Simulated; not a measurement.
# In: energies, forces and stress near the listed structure, part 2 of 2

Aim: see how energy, forces, stress and gap of In answer to moves of single atoms, random distortions, further strains and shifts, swapped elements, other functionals. Nothing is relaxed unless a step says so.

DFT PBE, scalar-relativistic, plane waves, PAW. The steps go on from the part before.

### 7 Random moves and strain, cell strained

Against the listed cell: strain xx, yy, zz, yz, xz, xy = -4.7, -1.1, -2.3, -0.3, +1.3, +0.8 %.

File input.yaml:

```yaml
crystal:
  lattice:
    - [-1.7560760196, 1.8417120928, 1.809878591]
    - [1.8042686658, -1.8537602543, 1.8701193987]
    - [1.7849539568, 1.8826381915, -1.8219267525]
  atoms:
    - { symbol: In, position: [0.0, 0.0, 0.0] }
basis:
  ecutwfc: 420
kpoints:
  mp_grid: { grid: [14, 14, 14] }
hamiltonian:
  xc: pbe
scf:
  occupations: { method: gaussian, width: 0.1 }
output:
  forces: true
  stress: true
  eigenvalues: true
```

The log of the run, shortened:

```text
Warning: RAYON_NUM_THREADS=1 ignored (pool sized by the plan → 1); use --threads N
[...]
Pseudopotentials: kind: paw
Pseudopotential: In, paw, valence charge 13, recommended cutoff 420 eV (normal), In.paw
Functional definition: PBE
[...]
Crystal: 1 atoms, lattice volume = 24.590 Å³
Basis set: ecut = 420 eV, 485 PW (Γ), exchange–correlation on 48×48×48 points (8 copies of the dense FFT grid, shifted against one another)
Bands: 11, of which v1, the nominal top of the filled ones, is band 7 counted from 1 (6 counted from 0)
Symmetry: 2 space group operations
Space group: P-1 (ITA 2), of the structure as read, at distance tolerance 2.9e-5 Å
k-points: 1376 of 2744
[...]
SCF iter   1: F=—  HF=-5597.786005 eV  |F-HF|=—  |Δ(HF+E_count)|=         —  Δρ=8.46e-4  dr2=9.94e-5  ethr=1.77e-3  ⟨swp⟩=5.0  Hψ=89026  notcnv=0
[...]
SCF iter   7: F=-5597.785631 eV  HF=-5597.785631 eV  |F-HF|=4.32e-8  |Δ(HF+E_count)|=   2.53e-7  Δρ=1.63e-5  dr2=3.56e-8  ethr=7.69e-10  ⟨swp⟩=4.5  Hψ=62564  notcnv=0
[...]
SCF converged after 7 iterations
Free energy (F): -5597.785631 eV
[...]
E sigma→0 (E₀):  -5597.784436 eV
Entropy (-TS):   -0.002390 eV (-2.390 meV/atom)
Fermi energy:    11.143423 eV
[...]
--- Forces (eV/Å), atoms counted from 1 ---
  atom   1  In     0.00000000     0.00000000     0.00000000
[...]
--- Stress (GPa, compression-positive) ---
        5.236637      -0.278589      -0.387013
       -0.278589       6.020445       0.134302
       -0.387013       0.134302       5.776038
  P = ⅓ Tr σ = 5.6777 GPa (56.777 kbar)
--- Band table (eV; the first three rows and the last of 1376) ---
  k-point 0: bands = ["-3.6539", "-3.5888", "-3.5816", "-3.2993", "-3.2665", "1.1776", "22.6551", "22.7365", "23.2397", "24.0938", "24.4042"]
[...]
```

It took 25 s on 1 thread of an Arm CPU, shared host; peak memory 0.62 GiB.

### 8 A distortion that keeps the symmetry

The change: strain xx, yy, zz, yz, xz, xy = -1.2, -1.2, -1.2, +0.0, +0.0, +0.0 %.

File input.yaml:

```yaml
crystal:
  lattice:
    - [-1.8604055684, 1.8604055684, 1.8604055684]
    - [1.8604055684, -1.8604055684, 1.8604055684]
    - [1.8604055684, 1.8604055684, -1.8604055684]
  atoms:
    - { symbol: In, position: [0.0, 0.0, 0.0] }
basis:
  ecutwfc: 420
kpoints:
  mp_grid: { grid: [16, 16, 16] }
hamiltonian:
  xc: pbe
scf:
  occupations: { method: gaussian, width: 0.1 }
output:
  forces: true
  stress: true
  eigenvalues: true
```

The log of the run, shortened:

```text
Warning: RAYON_NUM_THREADS=1 ignored (pool sized by the plan → 1); use --threads N
[...]
[... 3 set-up lines as earlier in the session ...]
[...]
Crystal: 1 atoms, lattice volume = 25.756 Å³
Basis set: ecut = 420 eV, 531 PW (Γ), exchange–correlation on 48×48×48 points (8 copies of the dense FFT grid, shifted against one another)
Bands: 11, of which v1, the nominal top of the filled ones, is band 7 counted from 1 (6 counted from 0)
[... 2 set-up lines as earlier in the session ...]
k-points: 145 of 4096
[...]
SCF iter   1: F=—  HF=-5597.814881 eV  |F-HF|=—  |Δ(HF+E_count)|=         —  Δρ=6.87e-4  dr2=6.15e-5  ethr=1.77e-3  ⟨swp⟩=5.0  Hψ=9329  notcnv=0
[...]
SCF iter   7: F=-5597.814502 eV  HF=-5597.814502 eV  |F-HF|=8.09e-8  |Δ(HF+E_count)|=   2.63e-7  Δρ=2.22e-5  dr2=6.58e-8  ethr=7.69e-10  ⟨swp⟩=4.3  Hψ=6712  notcnv=0
[...]
SCF converged after 7 iterations
Free energy (F): -5597.814502 eV
[...]
E sigma→0 (E₀):  -5597.812648 eV
Entropy (-TS):   -0.003707 eV (-3.707 meV/atom)
Fermi energy:    10.500125 eV
[...]
--- Forces (eV/Å), atoms counted from 1 ---
  atom   1  In    -0.00000000     0.00000000     0.00000000
[...]
--- Stress (GPa, compression-positive) ---
        3.244410      -0.000000       0.000000
        0.000000       3.244410      -0.000000
        0.000000       0.000000       3.244410
  P = ⅓ Tr σ = 3.2444 GPa (32.444 kbar)
--- Band table (eV; the first three rows and the last of 145) ---
  k-point 0: bands = ["-4.2189", "-4.2189", "-4.2189", "-3.9297", "-3.9297", "0.8346", "21.7787", "21.7787", "21.7787", "23.5216", "23.5216"]
[...]
```

It took 2.8 s on 1 thread of an Arm CPU, shared host; peak memory 0.31 GiB.

### 9 A single atom displaced

What differs from the listed cell: atom 1 (In) moved by 0.22 Å.

File input.yaml:

```yaml
crystal:
  lattice:
    - [-1.88252524, 1.88252524, 1.88252524]
    - [1.88252524, -1.88252524, 1.88252524]
    - [1.88252524, 1.88252524, -1.88252524]
  atoms:
    - { symbol: In, position: [0.0341323445, -0.0497788811, -0.0016015722] }
basis:
  ecutwfc: 420
kpoints:
  mp_grid: { grid: [14, 14, 14] }
hamiltonian:
  xc: pbe
scf:
  occupations: { method: gaussian, width: 0.1 }
output:
  forces: true
  stress: true
  eigenvalues: true
```

The log of the run, shortened:

```text
Warning: RAYON_NUM_THREADS=1 ignored (pool sized by the plan → 1); use --threads N
[...]
[... 3 set-up lines as earlier in the session ...]
[...]
Crystal: 1 atoms, lattice volume = 26.686 Å³
Basis set: ecut = 420 eV, 531 PW (Γ), exchange–correlation on 48×48×48 points (8 copies of the dense FFT grid, shifted against one another)
Bands: 11, of which v1, the nominal top of the filled ones, is band 7 counted from 1 (6 counted from 0)
[... 2 set-up lines as earlier in the session ...]
k-points: 104 of 2744
[...]
SCF iter   1: F=—  HF=-5597.829752 eV  |F-HF|=—  |Δ(HF+E_count)|=         —  Δρ=8.84e-4  dr2=1.30e-4  ethr=1.77e-3  ⟨swp⟩=5.0  Hψ=6652  notcnv=0
[...]
SCF iter   8: F=-5597.829341 eV  HF=-5597.829341 eV  |F-HF|=7.41e-9  |Δ(HF+E_count)|=   7.31e-8  Δρ=6.81e-6  dr2=5.69e-9  ethr=7.69e-10  ⟨swp⟩=5.2  Hψ=3819  notcnv=0
[...]
SCF converged after 8 iterations
Free energy (F): -5597.829341 eV
[...]
E sigma→0 (E₀):  -5597.827532 eV
Entropy (-TS):   -0.003618 eV (-3.618 meV/atom)
Fermi energy:    9.945345 eV
[...]
--- Forces (eV/Å), atoms counted from 1 ---
  atom   1  In     0.00000000     0.00000000     0.00000000
[...]
--- Stress (GPa, compression-positive) ---
        1.424605       0.000000       0.000000
        0.000000       1.424605      -0.000000
       -0.000000       0.000000       1.424605
  P = ⅓ Tr σ = 1.4246 GPa (14.246 kbar)
--- Band table (eV; the first three rows and the last of 104) ---
  k-point 0: bands = ["-4.6811", "-4.6811", "-4.6811", "-4.4170", "-4.4170", "0.5798", "20.8858", "20.8858", "20.8858", "22.9162", "22.9162"]
[...]
```

Wall time 2.2 s (1 thread of an Arm CPU, shared host); peak memory 0.29 GiB.

### 10 A distortion of lower symmetry

Against the listed cell: strain xx, yy, zz, yz, xz, xy = +1.3, -0.2, +1.3, +0.4, -0.6, -0.4 %.

File input.yaml:

```yaml
crystal:
  lattice:
    - [-1.9264445538, 1.894083945, 1.9264445538]
    - [1.9026117843, -1.878496636, 1.8870244753]
    - [1.9108572449, 1.862909327, -1.9108572449]
  atoms:
    - { symbol: In, position: [0.0, 0.0, 0.0] }
basis:
  ecutwfc: 420
kpoints:
  mp_grid: { grid: [14, 14, 14] }
hamiltonian:
  xc: pbe
scf:
  occupations: { method: gaussian, width: 0.1 }
output:
  forces: true
  stress: true
  eigenvalues: true
```

The log of the run, shortened:

```text
Warning: RAYON_NUM_THREADS=1 ignored (pool sized by the plan → 1); use --threads N
[...]
[... 3 set-up lines as earlier in the session ...]
[...]
Crystal: 1 atoms, lattice volume = 27.316 Å³
Basis set: ecut = 420 eV, 547 PW (Γ), exchange–correlation on 48×48×48 points (8 copies of the dense FFT grid, shifted against one another)
Bands: 11, of which v1, the nominal top of the filled ones, is band 7 counted from 1 (6 counted from 0)
Symmetry: 4 space group operations
Space group: C2/m (ITA 12), of the structure as read, at distance tolerance 3.0e-5 Å
k-points: 744 of 2744
[...]
SCF iter   1: F=—  HF=-5597.833906 eV  |F-HF|=—  |Δ(HF+E_count)|=         —  Δρ=8.14e-4  dr2=1.09e-4  ethr=1.77e-3  ⟨swp⟩=5.0  Hψ=47755  notcnv=0
[...]
SCF iter   8: F=-5597.833487 eV  HF=-5597.833487 eV  |F-HF|=7.11e-9  |Δ(HF+E_count)|=   6.72e-8  Δρ=6.41e-6  dr2=5.55e-9  ethr=7.69e-10  ⟨swp⟩=5.2  Hψ=26482  notcnv=0
[...]
SCF converged after 8 iterations
Free energy (F): -5597.833487 eV
[...]
E sigma→0 (E₀):  -5597.831631 eV
Entropy (-TS):   -0.003711 eV (-3.711 meV/atom)
Fermi energy:    9.627424 eV
[...]
--- Forces (eV/Å), atoms counted from 1 ---
  atom   1  In     0.00000000     0.00000000     0.00000000
[...]
--- Stress (GPa, compression-positive) ---
        0.668762       0.015906      -0.009089
        0.015906       0.346904      -0.015906
       -0.009089      -0.015906       0.668762
  P = ⅓ Tr σ = 0.5615 GPa (5.615 kbar)
--- Band table (eV; the first three rows and the last of 744) ---
  k-point 0: bands = ["-4.9847", "-4.9802", "-4.9559", "-4.7298", "-4.7195", "0.4183", "20.0843", "20.3953", "20.4215", "22.4341", "22.5085"]
[...]
```

Run time: 15 s. Hardware: 1 thread of an Arm CPU, shared host; peak memory 0.48 GiB.

### 11 All points side by side

What follows sums up all 2 parts.

```
step                                          case  energy (meV/atom)  pressure (GPa)  largest force (eV/Å)  gap on the mesh (eV)
   2  another functional, on a distorted cell: LDA                n/a            -3.0                  0.00                  0.00
   3                    a change within a subgroup               +0.0             0.1                  0.00                  0.00
   4                    a change within a subgroup               -3.7             0.1                  0.00                  0.00
   6   one element swapped, cell strained: In → Tl                n/a             5.2                  0.00                  0.00
   7        random moves and strain, cell strained              +43.9             5.7                  0.00                  0.00
   8          a distortion that keeps the symmetry             +15.7*             3.2                  0.00                  0.00
   9                       a single atom displaced               +0.8             1.4                  0.00                  0.00
  10                a distortion of lower symmetry               -3.3             0.6                  0.00                  0.00
```

Energies are counted from step 3, with the smearing taken to zero; a star marks another k mesh, which can shift energies by itself, so starred rows don't rank against the others. Other atoms or functionals have another zero of energy (n/a). A gap of 0.00 means none on the mesh at this level.

In words: With one atom in the cell, moving it shifts the whole crystal, so no force arises from that. The distorted cells of the listed formula and level show no gap on the mesh. The runs treat Tl without spin-orbit coupling.
